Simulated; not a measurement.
# 1x4x4 CaO rock-salt block (Ca8O8): one molecule under many settings

How do the results and run time of 1x4x4 CaO rock-salt block (Ca8O8) respond when the settings are drawn wide?

Computed with an electronic-structure code, Gaussian basis. Level: the settings change from run to run.

9 further runs of the same task are left out: 9 that didn't finish. Runs told in other sessions of the task aren't counted.

## Step 1: The geometry

An earlier r2SCAN-D4/def2-SVP relaxation fixed the geometry.

16 atoms, charge 0, spin multiplicity 1.

Atoms are counted from 1 here; the program's logs count them from 0.

Bond lengths: Ca1–O2 2.054 Å, Ca1–O5 2.053 Å, O2–Ca3 2.249 Å, O2–Ca6 2.280 Å, Ca3–O4 2.067 Å, Ca3–O7 2.272 Å, O4–Ca8 2.085 Å, O5–Ca6 2.282 Å, O5–Ca9 2.255 Å, Ca6–O7 2.230 Å, Ca6–O10 2.223 Å, O7–Ca8 2.231 Å, O7–Ca11 2.249 Å, Ca8–O12 2.256 Å, Ca9–O10 2.263 Å, Ca9–O13 2.070 Å, O10–Ca11 2.239 Å, O10–Ca14 2.230 Å and more. Angles: O2–Ca1–O5 94.9°, Ca1–O2–Ca3 164.8°, Ca1–O2–Ca6 91.0°, Ca3–O2–Ca6 90.2°, O2–Ca3–O4 144.0°, O2–Ca3–O7 88.8°, O4–Ca3–O7 85.9°, Ca3–O4–Ca8 98.7°, Ca1–O5–Ca6 91.0°, Ca1–O5–Ca9 166.2°, Ca6–O5–Ca9 90.4°, O2–Ca6–O5 83.1°, O2–Ca6–O7 89.0°, O2–Ca6–O10 156.2°, O5–Ca6–O7 153.3°, O5–Ca6–O10 88.8°, O7–Ca6–O10 88.3°, Ca3–O7–Ca6 90.9° and more.

## Step 2: SVWN5/def2-mTZVP

Set apart from the defaults: relativity set to none.

Input file in.yaml:

```yaml
crystal:
  periodic: [false, false, false]
  atoms:
    - {symbol: Ca, position_ang: [-0.174044, -3.148425, -3.132935]}
    - {symbol: O, position_ang: [-0.200789, -3.242042, -1.081303]}
    - {symbol: Ca, position_ang: [0.361198, -3.349580, 1.093237]}
    - {symbol: O, position_ang: [-0.368394, -3.179805, 3.019216]}
    - {symbol: O, position_ang: [-0.199490, -1.096839, -3.213967]}
    - {symbol: Ca, position_ang: [-0.346241, -0.970654, -0.939819]}
    - {symbol: O, position_ang: [0.500425, -1.081948, 1.120403]}
    - {symbol: Ca, position_ang: [-0.224538, -1.110753, 3.230319]}
    - {symbol: Ca, position_ang: [0.312510, 1.096611, -3.317543]}
    - {symbol: O, position_ang: [0.385195, 1.125159, -1.055852]}
    - {symbol: Ca, position_ang: [0.933527, 1.125293, 1.114565]}
    - {symbol: O, position_ang: [0.020257, 1.132158, 3.228044]}
    - {symbol: O, position_ang: [-0.312374, 3.064350, -3.172207]}
    - {symbol: Ca, position_ang: [-0.247277, 3.263098, -1.098209]}
    - {symbol: O, position_ang: [0.093221, 3.276493, 1.133312]}
    - {symbol: Ca, position_ang: [-0.533185, 3.096885, 3.072748]}
basis:
  gaussian: {orbitals: def2-mTZVP}
hamiltonian: {xc: {name: SVWN5}, pseudopotentials: {relativity: none}}
scf: {omitted_lower_state_checks: [starts]}
output: {forces: true}
```

Command:

```
$ dft run in.yaml --threads 4 --pin off --events-out ev --progress --plain --max-ram 6963MiB
```

The program printed (excerpt; [...] marks lines left out):

```text
Functional definition: SVWN5
  name "SVWN5"
  cite "Dirac, Proc. Camb. Phil. Soc. 26, 376 (1930) doi:10.1017/S0305004100016108"
  cite "Slater, Phys. Rev. 81, 385 (1951) doi:10.1103/PhysRev.81.385"
  cite "Vosko, Wilk & Nusair, Can. J. Phys. 58, 1200 (1980) doi:10.1139/p80-159"
[...]
3768 factors; their error is unknown
[...]
mean field -163401.85058176 eV, -6004.9072511272 hartree, gradient 1.7e-5 eV, S^2 0.000000; 0 other end points of the search recorded, 0 dependent functions left out
[...]
reference -163401.85066658 eV, -6004.9072542443 hartree; 112, 112 occupied and 304, 304 virtual orbitals, 3768 factors
Total energy: -163401.85066658 eV, -6004.9072542443 hartree
Atom 0 at    -0.174044    -3.148425    -3.132935 Å, force     0.006069     0.457065     0.470786 eV/Å
Atom 1 at    -0.200789    -3.242042    -1.081303 Å, force     0.018955     0.229123    -0.197777 eV/Å
Atom 2 at     0.361198    -3.349580     1.093237 Å, force    -0.170125     0.350301     0.149858 eV/Å
Atom 3 at    -0.368394    -3.179805     3.019216 Å, force     0.161154     0.347601    -0.332923 eV/Å
Atom 4 at    -0.199490    -1.096839    -3.213967 Å, force     0.012425    -0.191692     0.232000 eV/Å
Atom 5 at    -0.346241    -0.970654    -0.939819 Å, force     0.219708    -0.050018    -0.050572 eV/Å
Atom 6 at     0.500425    -1.081948     1.120403 Å, force    -0.130317    -0.010533     0.042973 eV/Å
Atom 7 at    -0.224538    -1.110753     3.230319 Å, force     0.069951    -0.158968    -0.344725 eV/Å
Atom 8 at     0.312510     1.096611    -3.317543 Å, force    -0.149362     0.168486     0.339159 eV/Å
Atom 9 at     0.385195     1.125159    -1.055852 Å, force    -0.083241     0.044371    -0.013011 eV/Å
Atom 10 at     0.933527     1.125293     1.114565 Å, force    -0.344760    -0.012179    -0.017044 eV/Å
Atom 11 at     0.020257     1.132158     3.228044 Å, force    -0.020874     0.184133    -0.236323 eV/Å
Atom 12 at    -0.312374     3.064350    -3.172207 Å, force     0.121606    -0.343277     0.356370 eV/Å
Atom 13 at    -0.247277     3.263098    -1.098209 Å, force     0.091057    -0.353315    -0.161782 eV/Å
Atom 14 at     0.093221     3.276493     1.133312 Å, force    -0.055528    -0.242113     0.185077 eV/Å
Atom 15 at    -0.533185     3.096885     3.072748 Å, force     0.253281    -0.418985    -0.422067 eV/Å
Dipole moment:     0.322023    -0.009578     0.037094 e Å
Checks for a lower state left out: starts
```

It took 21 s on 4 threads of Arm Neoverse V2, shared host; peak memory 1.7 GiB.

Largest force 0.656 eV/Å, dipole 1.56 D.

## Step 3: PBEsol/def2-mTZVPP

Options: charge +1, multiplicity 2, restricted open-shell orbitals, relativity set to scalar.

in.yaml: that of step 2 with these lines changed.

```diff
@@ -20,4 +20,6 @@
 basis:
-  gaussian: {orbitals: def2-mTZVP}
-hamiltonian: {xc: {name: SVWN5}, pseudopotentials: {relativity: none}}
+  gaussian: {orbitals: def2-mTZVPP}
+total_charge: 1
+magnetization: {spin_polarized: false, initial_magnetization: 1}
+hamiltonian: {xc: {name: PBEsol}, pseudopotentials: {relativity: scalar}}
 scf: {omitted_lower_state_checks: [starts]}
```

Same command.

The program printed (excerpt; [...] marks lines left out):

```text
Functional definition: PBEsol
  name "PBEsol"
  cite "Perdew et al., Phys. Rev. Lett. 100, 136406 (2008) doi:10.1103/PhysRevLett.100.136406"
  cite "Perdew, Burke & Ernzerhof, Phys. Rev. Lett. 77, 3865 (1996) doi:10.1103/PhysRevLett.77.3865"
  parent pbesol
[...]
3760 factors; their error is unknown
[...]
mean field -164156.04368056 eV, -6032.6233362977 hartree, gradient 1.4e-5 eV, S^2 0.750000; 0 other end points of the search recorded, 0 dependent functions left out
[...]
reference -164156.04378591 eV, -6032.6233401695 hartree; 112, 111 occupied and 304, 305 virtual orbitals, 3760 factors
Total energy: -164156.04378591 eV, -6032.6233401695 hartree
Relativity: scalar
Atom 0 at    -0.174044    -3.148425    -3.132935 Å, force     0.025463    -0.090369    -0.084795 eV/Å
Atom 1 at    -0.200789    -3.242042    -1.081303 Å, force     0.054306     0.274166     0.370849 eV/Å
[...]
Atom 7 at    -0.224538    -1.110753     3.230319 Å, force     0.037358     0.904853     0.158631 eV/Å
Atom 8 at     0.312510     1.096611    -3.317543 Å, force     0.160026    -0.991209    -0.155503 eV/Å
Atom 9 at     0.385195     1.125159    -1.055852 Å, force    -0.132230     0.339435    -0.379204 eV/Å
Atom 10 at     0.933527     1.125293     1.114565 Å, force     0.007754     0.230058     0.227584 eV/Å
Atom 11 at     0.020257     1.132158     3.228044 Å, force     0.040204    -0.387007    -0.293061 eV/Å
Atom 12 at    -0.312374     3.064350    -3.172207 Å, force    -0.086289     0.180031    -0.044498 eV/Å
Atom 13 at    -0.247277     3.263098    -1.098209 Å, force     0.053599     0.156998     0.923697 eV/Å
Atom 14 at     0.093221     3.276493     1.133312 Å, force    -0.000485    -0.300832    -0.387658 eV/Å
Atom 15 at    -0.533185     3.096885     3.072748 Å, force    -0.055386     0.108004     0.115408 eV/Å
Dipole moment:     0.145004     0.007315     0.029667 e Å
Checks for a lower state left out: starts
```

It took 97 s on 4 threads of Arm Neoverse V2, shared host; peak memory 2 GiB.

Largest force 1.025 eV/Å.

## Step 4: HSE06/STO-3G

This run has multiplicity 3, restricted open-shell orbitals, atoms shaken by 0.15 Å, D4 dispersion.

Input file in.yaml:

```yaml
crystal:
  periodic: [false, false, false]
  atoms:
    - {symbol: Ca, position_ang: [-0.191336, -3.310124, -2.994631]}
    - {symbol: O, position_ang: [-0.172211, -3.130931, -1.174025]}
    - {symbol: Ca, position_ang: [0.691135, -3.480713, 1.089592]}
    - {symbol: O, position_ang: [-0.204779, -3.280214, 3.089316]}
    - {symbol: O, position_ang: [-0.624001, -1.224316, -3.450395]}
    - {symbol: Ca, position_ang: [-0.654874, -0.877220, -1.021506]}
    - {symbol: O, position_ang: [0.508348, -1.132041, 1.215639]}
    - {symbol: Ca, position_ang: [-0.238604, -0.947356, 2.990586]}
    - {symbol: Ca, position_ang: [0.181931, 1.178838, -3.234906]}
    - {symbol: O, position_ang: [0.467299, 1.227941, -0.967472]}
    - {symbol: Ca, position_ang: [1.184323, 1.235031, 1.347374]}
    - {symbol: O, position_ang: [-0.062432, 1.088316, 3.457580]}
    - {symbol: O, position_ang: [-0.389701, 2.992798, -3.069191]}
    - {symbol: Ca, position_ang: [-0.114704, 3.027903, -0.972383]}
    - {symbol: O, position_ang: [0.185962, 3.153201, 1.326545]}
    - {symbol: Ca, position_ang: [-0.680098, 3.140089, 2.961180]}
basis:
  gaussian: {orbitals: STO-3G}
magnetization: {spin_polarized: false, initial_magnetization: 2}
hamiltonian: {xc: {name: HSE06}, dispersion: d4}
scf: {omitted_lower_state_checks: [starts]}
output: {forces: true}
```

The command is unchanged.

The program printed (excerpt; [...] marks lines left out):

```text
Functional definition: HSE06
  name "HSE06"
  cite "Heyd, Scuseria & Ernzerhof, J. Chem. Phys. 118, 8207 (2003) doi:10.1063/1.1564060"
  cite "Krukau, Vydrov, Izmaylov & Scuseria, J. Chem. Phys. 125, 224106 (2006) doi:10.1063/1.2404663"
  cite "Heyd & Scuseria, J. Chem. Phys. 120, 7274 (2004) doi:10.1063/1.1668634"
  cite "Ernzerhof & Perdew, J. Chem. Phys. 109, 3313 (1998) doi:10.1063/1.476928"
  cite "Perdew, Burke & Ernzerhof, Phys. Rev. Lett. 77, 3865 (1996) doi:10.1103/PhysRevLett.77.3865"
  parent pbe
[...]
  # The whole range is PBE's own exchange, as in plane waves. The composition of these papers is wPBEh.
[...]
1993 factors; integrals over basis functions are off by at most 2.7e-4 eV
167 factors; integrals over basis functions are off by at most 3.3e-7 eV
[...]
Atom 7 at    -0.238604    -0.947356     2.990586 Å, force    -3.973924    -1.627194     6.808076 eV/Å
Atom 8 at     0.181931     1.178838    -3.234906 Å, force     2.219397    -9.053852    -2.640496 eV/Å
Atom 9 at     0.467299     1.227941    -0.967472 Å, force     2.377819    -8.422063     0.298964 eV/Å
Atom 10 at     1.184323     1.235031     1.347374 Å, force     0.739889    -2.510870    -0.551703 eV/Å
Atom 11 at    -0.062432     1.088316     3.457580 Å, force     1.339447     1.712092    -0.692673 eV/Å
Atom 12 at    -0.389701     2.992798    -3.069191 Å, force    -2.297828     6.436199    -1.580942 eV/Å
Atom 13 at    -0.114704     3.027903    -0.972383 Å, force    -2.812819     9.537960     4.046051 eV/Å
Atom 14 at     0.185962     3.153201     1.326545 Å, force     3.784232     1.211925    -8.981862 eV/Å
Atom 15 at    -0.680098     3.140089     2.961180 Å, force    -5.195523     0.800486     8.608509 eV/Å
Dipole moment:     0.236513     0.021398    -0.017028 e Å
Checks for a lower state left out: starts
```

Wall time 77 s (4 threads of Arm Neoverse V2, shared host); peak memory 1.9 GiB.

Largest force 11.416 eV/Å, dipole 1.14 D.

## Step 5: All runs side by side

```
             level  charge  multiplicity  geometry  functions  energy (eV)  time
  SVWN5/def2-mTZVP       0             1   relaxed        416  -163401.851  21 s
PBEsol/def2-mTZVPP       1             2   relaxed        416  -164156.044  97 s
      HSE06/STO-3G       0             3    shaken        144  -162103.392  77 s
```

## Step 6: Results

| quantity | value |
| --- | --- |
| runs | 3 |
| quickest | SVWN5/def2-mTZVP, 21 s |
| slowest | PBEsol/def2-mTZVPP, 97 s |

**Reading.** The runs differ in state or geometry as well as level, so their energies can't be set against each other. Run time spans a factor of 5, from SVWN5/def2-mTZVP to PBEsol/def2-mTZVPP. At the r2SCAN-D4/def2-SVP geometry and in the same state, the sound runs without point charges leave forces up to 0.66 eV/Å (SVWN5/def2-mTZVP).
